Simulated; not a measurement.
Runs of the program on ZrNbN2. Symmetry: R-3m, No. 166, trigonal system. The conventional cell has a = 3.223 Å, b = 3.223 Å, c = 15.518 Å, α = 90.00°, β = 90.00°, γ = 120.00°. Nb (site symmetry -3m) is surrounded by 6 N at 2.26 Å. Zr (site symmetry -3m) has 6 N at 2.27 Å as nearest neighbours. Around N (site symmetry 3m) lie 3 Nb at 2.26 Å and 3 Zr at 2.27 Å. The cell comes from a database or a generator and needn't be the stable form of this composition.

```csv
task,level,cell,k mesh,cutoff (eV),points for each segment of the path,mesh quality,gap on the mesh (eV),V0 of scaled cells (Å³/atom),relaxed volume (Å³/atom),B0 (GPa)
equation of state,r2SCAN,as given,10 × 10 × 10,500,-,not flagged,-,(b),-,(a)
band structure,HSE06,as given,6 × 6 × 6,420,4,coarse,none,-,-,-
relaxation of cell and atoms,LDA,relaxed,10 × 10 × 10,420,-,not flagged,none,-,10.91,-
equation of state,PBEsol,as given,10 × 10 × 10,420,-,not flagged,-,11.11,-,300
relaxation of cell and atoms,PBE0,relaxed,6 × 6 × 6,420,-,coarse,none,-,11.16,-
```

Alike in all rows: potentials or basis built-in PAW; no spin polarisation; smearing fermi-dirac 0.05 eV.

**Question.** Estimate the missing entries.

**Answer.** (a) 291; (b) 11.36.

Caveats: some runs use coarse meshes; the PAW data sets come from PBE, with cores solved anew for the run's functional, which leaves a small shift of forces and pressure; the cell was scaled at fixed shape and fractional positions, which overstates the stiffness of a crystal with free parameters, most of all of layers and chains (some runs); the plane-wave basis is chosen anew once the cell has moved, so the energies of steps on either side of that aren't comparable (some runs).

A k mesh can miss the band edges, and the runs leave out spin-orbit coupling on Nb, Zr.

A gap of «none» marks a metal or a gap under the smearing width.

Not every run made on this cell is shown here.

Wall times with 4 atoms in the input: LDA cell relaxation, 13 s on 2 threads; PBEsol equation of state, 39 s on one thread; r2SCAN equation of state, 62 s on 2 threads; HSE06 band structure, 2 min on one NVIDIA H100 GPU, with 2 threads; PBE0 cell relaxation, 5.1 min on one NVIDIA H100 GPU, with 2 threads. They ran on 1 to 2 threads of various AMD EPYC, Arm Neoverse and Intel Xeon processors, plus one NVIDIA H100 GPU for 2 of the runs. The times give a sense of scale, and aren't a controlled comparison. The hosts were shared with other jobs. The program was a development build.
